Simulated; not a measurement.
# C6H18ClN3Zr: a spread of methods and bases, part 2 of 2

Gaussian basis; the settings change from run to run. Earlier steps stand in the parts before.

### 7 PBEsol/ANO-RCC-VTZP

Options: a grid of angular degree 47.

Input file in.yaml:

```yaml
crystal:
  periodic: [false, false, false]
  atoms:
    - {symbol: C, position_ang: [-1.649661, -2.447343, 0.194993]}
    - {symbol: N, position_ang: [-1.487770, -1.048211, 0.515805]}
    - {symbol: C, position_ang: [-2.330254, -0.614171, 1.596860]}
    - {symbol: Zr, position_ang: [-0.208220, -0.083552, -0.719452]}
    - {symbol: Cl, position_ang: [-0.877226, -0.349311, -3.025765]}
    - {symbol: N, position_ang: [-0.185818, 1.870896, -0.196900]}
    - {symbol: C, position_ang: [-1.442587, 2.540753, -0.438963]}
    - {symbol: C, position_ang: [0.840931, 2.752096, 0.288662]}
    - {symbol: N, position_ang: [1.645005, -0.837065, -0.418662]}
    - {symbol: C, position_ang: [2.166732, -1.873584, 0.429625]}
    - {symbol: C, position_ang: [2.638595, -0.269258, -1.300211]}
    - {symbol: H, position_ang: [-1.380634, -3.095370, 1.041771]}
    - {symbol: H, position_ang: [-1.006837, -2.735847, -0.648473]}
    - {symbol: H, position_ang: [-2.681763, -2.685655, -0.098138]}
    - {symbol: H, position_ang: [-2.178286, 0.448567, 1.796557]}
    - {symbol: H, position_ang: [-3.395536, -0.770423, 1.370939]}
    - {symbol: H, position_ang: [-2.111227, -1.163529, 2.524125]}
    - {symbol: H, position_ang: [-2.194418, 1.840438, -0.829125]}
    - {symbol: H, position_ang: [-1.856895, 2.978796, 0.480729]}
    - {symbol: H, position_ang: [-1.344273, 3.344934, -1.181606]}
    - {symbol: H, position_ang: [0.555815, 3.214695, 1.244821]}
    - {symbol: H, position_ang: [1.044553, 3.569222, -0.419212]}
    - {symbol: H, position_ang: [1.771040, 2.203081, 0.449485]}
    - {symbol: H, position_ang: [2.967614, -1.495662, 1.081697]}
    - {symbol: H, position_ang: [2.588949, -2.704040, -0.155303]}
    - {symbol: H, position_ang: [1.378761, -2.275650, 1.069759]}
    - {symbol: H, position_ang: [3.456720, 0.208188, -0.741705]}
    - {symbol: H, position_ang: [2.197540, 0.502142, -1.947140]}
    - {symbol: H, position_ang: [3.079171, -1.025157, -1.965203]}
basis:
  gaussian: {orbitals: ANO-RCC-VTZP, final_grid: {core_spheres: 20, valence_spheres: 16, degree: 47}}
hamiltonian: {xc: {name: PBEsol}}
```

Launch:

```
$ dft run in.yaml --threads 11 --pin off --events-out ev --progress --plain --max-ram 174080MiB --backend cuda --devices 0, --max-vram 75GiB
```

Standard output:

```text
Functional definition: PBEsol
  name "PBEsol"
  cite "Perdew et al., Phys. Rev. Lett. 100, 136406 (2008) doi:10.1103/PhysRevLett.100.136406"
  cite "Perdew, Burke & Ernzerhof, Phys. Rev. Lett. 77, 3865 (1996) doi:10.1103/PhysRevLett.77.3865"
  parent pbesol
  exchange = pbesol_x
  correlation = pbesol_c
3929 factors; their error is unknown
mean field evaluation 1: about -121285.1552 eV, gradient 1.4e2 eV
mean field evaluation 2: about -121006.4078 eV, gradient 3.6e2 eV
mean field evaluation 4: about -121319.9997 eV, gradient 5.6e1 eV
mean field evaluation 8: about -121326.8308 eV, gradient 6.2e-1 eV
mean field evaluation 16: about -121326.7457 eV, gradient 7.8e-3 eV
mean field -121326.74574971 eV, -4458.6756680798 hartree, gradient 3.9e-5 eV, S^2 0.000000; 0 other end points of the search recorded, 0 dependent functions left out
reference -121326.74587414 eV, -4458.6756726525 hartree; 66, 66 occupied and 558, 558 virtual orbitals, 3929 factors
Total energy: -121326.74587414 eV, -4458.6756726525 hartree
Relativity: scalar
```

It took 11 s on 1 × H100 with 11 threads of AMD EPYC 7R13, shared host; peak host memory 1.8 GiB.

### 8 PBE0/def2-SVPD

Set apart from the defaults: atoms shaken by 0.08 Å, D3(BJ) dispersion.

Input file in.yaml:

```yaml
crystal:
  periodic: [false, false, false]
  atoms:
    - {symbol: C, position_ang: [-1.626474, -2.471408, 0.270457]}
    - {symbol: N, position_ang: [-1.495953, -1.090525, 0.539069]}
    - {symbol: C, position_ang: [-2.286520, -0.652430, 1.606678]}
    - {symbol: Zr, position_ang: [-0.202060, -0.090890, -0.593707]}
    - {symbol: Cl, position_ang: [-0.844952, -0.398010, -3.108005]}
    - {symbol: N, position_ang: [-0.242880, 1.829121, -0.091360]}
    - {symbol: C, position_ang: [-1.453701, 2.489914, -0.334229]}
    - {symbol: C, position_ang: [0.783370, 2.722004, 0.395758]}
    - {symbol: N, position_ang: [1.583589, -0.872016, -0.392522]}
    - {symbol: C, position_ang: [2.162500, -1.947424, 0.524073]}
    - {symbol: C, position_ang: [2.634082, -0.395082, -1.359073]}
    - {symbol: H, position_ang: [-1.394926, -2.981589, 1.047224]}
    - {symbol: H, position_ang: [-0.963289, -2.622231, -0.676851]}
    - {symbol: H, position_ang: [-2.698746, -2.685451, -0.034471]}
    - {symbol: H, position_ang: [-2.199089, 0.540384, 1.740012]}
    - {symbol: H, position_ang: [-3.478845, -0.676003, 1.412300]}
    - {symbol: H, position_ang: [-2.218778, -1.043045, 2.482365]}
    - {symbol: H, position_ang: [-2.307555, 1.787454, -0.895919]}
    - {symbol: H, position_ang: [-1.916036, 2.955417, 0.409306]}
    - {symbol: H, position_ang: [-1.277084, 3.393287, -1.135933]}
    - {symbol: H, position_ang: [0.607872, 3.310330, 1.216945]}
    - {symbol: H, position_ang: [1.062144, 3.523112, -0.517162]}
    - {symbol: H, position_ang: [1.687630, 2.173310, 0.456197]}
    - {symbol: H, position_ang: [2.919246, -1.463291, 1.057026]}
    - {symbol: H, position_ang: [2.533880, -2.776741, -0.381980]}
    - {symbol: H, position_ang: [1.354708, -2.286524, 1.143019]}
    - {symbol: H, position_ang: [3.427065, 0.138597, -0.869212]}
    - {symbol: H, position_ang: [2.178371, 0.485793, -2.000427]}
    - {symbol: H, position_ang: [3.135597, -1.029945, -1.987566]}
basis:
  gaussian: {orbitals: def2-SVPD}
hamiltonian: {xc: {name: PBE0}, dispersion: d3bj}
output: {forces: true}
```

The command is unchanged.

Standard output, shortened:

```text
Functional definition: PBE0
  name "PBE0"
  cite "Adamo & Barone, J. Chem. Phys. 110, 6158 (1999) doi:10.1063/1.478522"
  cite "Perdew, Burke & Ernzerhof, Phys. Rev. Lett. 77, 3865 (1996) doi:10.1103/PhysRevLett.77.3865"
  parent pbe
[...]
3333 factors; their error is unknown
[...]
mean field -24760.67839476 eV, -909.9381476169 hartree, gradient 1.4e-5 eV, S^2 0.000000; 0 other end points of the search recorded, 0 dependent functions left out
[...]
reference -24760.67845202 eV, -909.9381497209 hartree; 52, 52 occupied and 333, 333 virtual orbitals, 3333 factors
Total energy: -24761.47124858 eV, -909.9672844573 hartree
Atom 0 at    -1.626474    -2.471408     0.270457 Å, force    -1.813937     3.401682    -7.909928 eV/Å
Atom 1 at    -1.495953    -1.090525     0.539069 Å, force    -0.036775     0.558175     1.055513 eV/Å
[...]
Atom 19 at    -1.277084     3.393287    -1.135933 Å, force    -0.380757    -1.855795     1.379024 eV/Å
Atom 20 at     0.607872     3.310330     1.216945 Å, force    -0.919378     1.362204     2.635721 eV/Å
Atom 21 at     1.062144     3.523112    -0.517162 Å, force    -0.787017    -1.549009     2.068751 eV/Å
Atom 22 at     1.687630     2.173310     0.456197 Å, force     1.261395    -0.679971     0.640205 eV/Å
Atom 23 at     2.919246    -1.463291     1.057026 Å, force     1.858104     0.261113     1.164291 eV/Å
Atom 24 at     2.533880    -2.776741    -0.381980 Å, force    -0.634310     1.717941     3.376695 eV/Å
Atom 25 at     1.354708    -2.286524     1.143019 Å, force    -0.343489    -0.704445     0.525520 eV/Å
Atom 26 at     3.427065     0.138597    -0.869212 Å, force     0.725776     0.414653     1.023467 eV/Å
Atom 27 at     2.178371     0.485793    -2.000427 Å, force     0.567388    -1.717663     0.753237 eV/Å
Atom 28 at     3.135597    -1.029945    -1.987566 Å, force     0.667746    -2.696780    -1.905168 eV/Å
Dipole moment:     0.403379     0.057671     1.039390 e Å
```

It took 4.3 s on 1 × H100 with 11 threads of AMD EPYC 7R13, shared host; peak host memory 1.1 GiB.

Largest force 9.796 eV/Å, dipole 5.36 D.

### 9 PBEsol/def2-TZVP

This run has atoms shaken by 0.15 Å, D3(BJ) dispersion.

Input file in.yaml:

```yaml
crystal:
  periodic: [false, false, false]
  atoms:
    - {symbol: C, position_ang: [-1.604975, -2.382798, 0.136510]}
    - {symbol: N, position_ang: [-1.556561, -0.906434, 0.411106]}
    - {symbol: C, position_ang: [-2.158506, -0.468889, 1.479676]}
    - {symbol: Zr, position_ang: [-0.113674, -0.106056, -0.749257]}
    - {symbol: Cl, position_ang: [-1.017698, -0.589748, -2.989867]}
    - {symbol: N, position_ang: [-0.147035, 2.142096, -0.239288]}
    - {symbol: C, position_ang: [-1.592198, 2.468148, -0.691260]}
    - {symbol: C, position_ang: [0.845495, 2.867268, 0.034941]}
    - {symbol: N, position_ang: [1.676295, -0.929202, -0.523323]}
    - {symbol: C, position_ang: [1.979825, -1.829296, 0.411376]}
    - {symbol: C, position_ang: [2.708526, -0.348710, -1.253981]}
    - {symbol: H, position_ang: [-1.268710, -3.204096, 1.023779]}
    - {symbol: H, position_ang: [-0.759647, -2.583974, -0.540371]}
    - {symbol: H, position_ang: [-2.725081, -2.657513, 0.093739]}
    - {symbol: H, position_ang: [-2.277450, 0.562058, 2.105262]}
    - {symbol: H, position_ang: [-3.492400, -0.817181, 1.166525]}
    - {symbol: H, position_ang: [-2.273155, -0.987266, 2.553252]}
    - {symbol: H, position_ang: [-2.234761, 1.563200, -0.456828]}
    - {symbol: H, position_ang: [-1.545030, 3.099196, 0.713556]}
    - {symbol: H, position_ang: [-1.277075, 3.442557, -1.217609]}
    - {symbol: H, position_ang: [0.431590, 3.202732, 1.056298]}
    - {symbol: H, position_ang: [1.058619, 3.289233, -0.337833]}
    - {symbol: H, position_ang: [1.770608, 2.117992, 0.320887]}
    - {symbol: H, position_ang: [3.153480, -1.395090, 1.017415]}
    - {symbol: H, position_ang: [2.460732, -3.028533, 0.044779]}
    - {symbol: H, position_ang: [1.422512, -2.405165, 1.112232]}
    - {symbol: H, position_ang: [3.446591, 0.125504, -0.863611]}
    - {symbol: H, position_ang: [2.146152, 0.330998, -1.817375]}
    - {symbol: H, position_ang: [3.045711, -1.172115, -2.195338]}
basis:
  gaussian: {orbitals: def2-TZVP}
hamiltonian: {xc: {name: PBEsol}, dispersion: d3bj}
```

The command is unchanged.

Standard output:

```text
Functional definition: PBEsol
  name "PBEsol"
  cite "Perdew et al., Phys. Rev. Lett. 100, 136406 (2008) doi:10.1103/PhysRevLett.100.136406"
  cite "Perdew, Burke & Ernzerhof, Phys. Rev. Lett. 77, 3865 (1996) doi:10.1103/PhysRevLett.77.3865"
  parent pbesol
  exchange = pbesol_x
  correlation = pbesol_c
2914 factors; their error is unknown
mean field evaluation 1: about -24633.4264 eV, gradient 1.5e2 eV
mean field evaluation 2: about -24266.7122 eV, gradient 3.8e2 eV
mean field evaluation 4: about -24630.5636 eV, gradient 1.5e2 eV
mean field evaluation 8: about -24687.9236 eV, gradient 6.0e0 eV
mean field evaluation 16: about -24687.9483 eV, gradient 7.4e-2 eV
mean field -24687.94835367 eV, -907.2653679049 hartree, gradient 3.1e-5 eV, S^2 0.000000; 0 other end points of the search recorded, 0 dependent functions left out
reference -24687.94843552 eV, -907.2653709129 hartree; 52, 52 occupied and 412, 412 virtual orbitals, 2914 factors
Total energy: -24688.38806535 eV, -907.2815270113 hartree
```

Wall time 3 s (1 × H100 with 11 threads of AMD EPYC 7R13, shared host); peak host memory 1.1 GiB.

### 10 All runs side by side

```csv
level,charge,multiplicity,geometry,functions,energy (eV),time
revPBE/x2c-TZVPPall,1,2,"relaxed, point charge",652,-121458.083,14 s
PBEsol/STO-3G,0,1,relaxed,99,-118464.860,1.7 s
HSE06/def2-SVP,0,3,shaken,265,-24758.791,59 s
B2PLYP/def2-SVPD,0,1,relaxed,385,-24763.735,7 s
B2PLYP/def2-SVP,0,1,relaxed,265,-24761.896,6.5 s
PBEsol/ANO-RCC-VTZP,0,1,relaxed,624,-121326.746,11 s
PBE0/def2-SVPD,0,1,shaken,385,-24761.471,4.3 s
PBEsol/def2-TZVP,0,1,shaken,464,-24688.388,3 s
```

### 11 Summary of results

The summary covers parts 1 to 2.

```
                                         quantity                 value
                                             runs                     8
                                         quickest  PBEsol/STO-3G, 1.7 s
                                          slowest  HSE06/def2-SVP, 59 s
spread of total energies, same state and geometry            96564.8 eV
                  dipole, same state and geometry        3.46 to 3.63 D
```

**Reading.** HSE06/def2-SVP took 35 times as long as PBEsol/STO-3G. The jobs differ in tasks and options as well as level. The totals spread over 96565 eV; they can't be compared across methods or bases. Some of these runs are scalar-relativistic and others not, which shifts the totals of all-electron atoms past neon by eV; core potentials, where a basis has them, take the core out of the total altogether. At the PBE0-D4/def2-TZVP geometry and in the same state, runs without warnings or point charges leave forces up to 2.46 eV/Å (PBEsol/STO-3G), against 9.8 eV/Å where the atoms were moved.
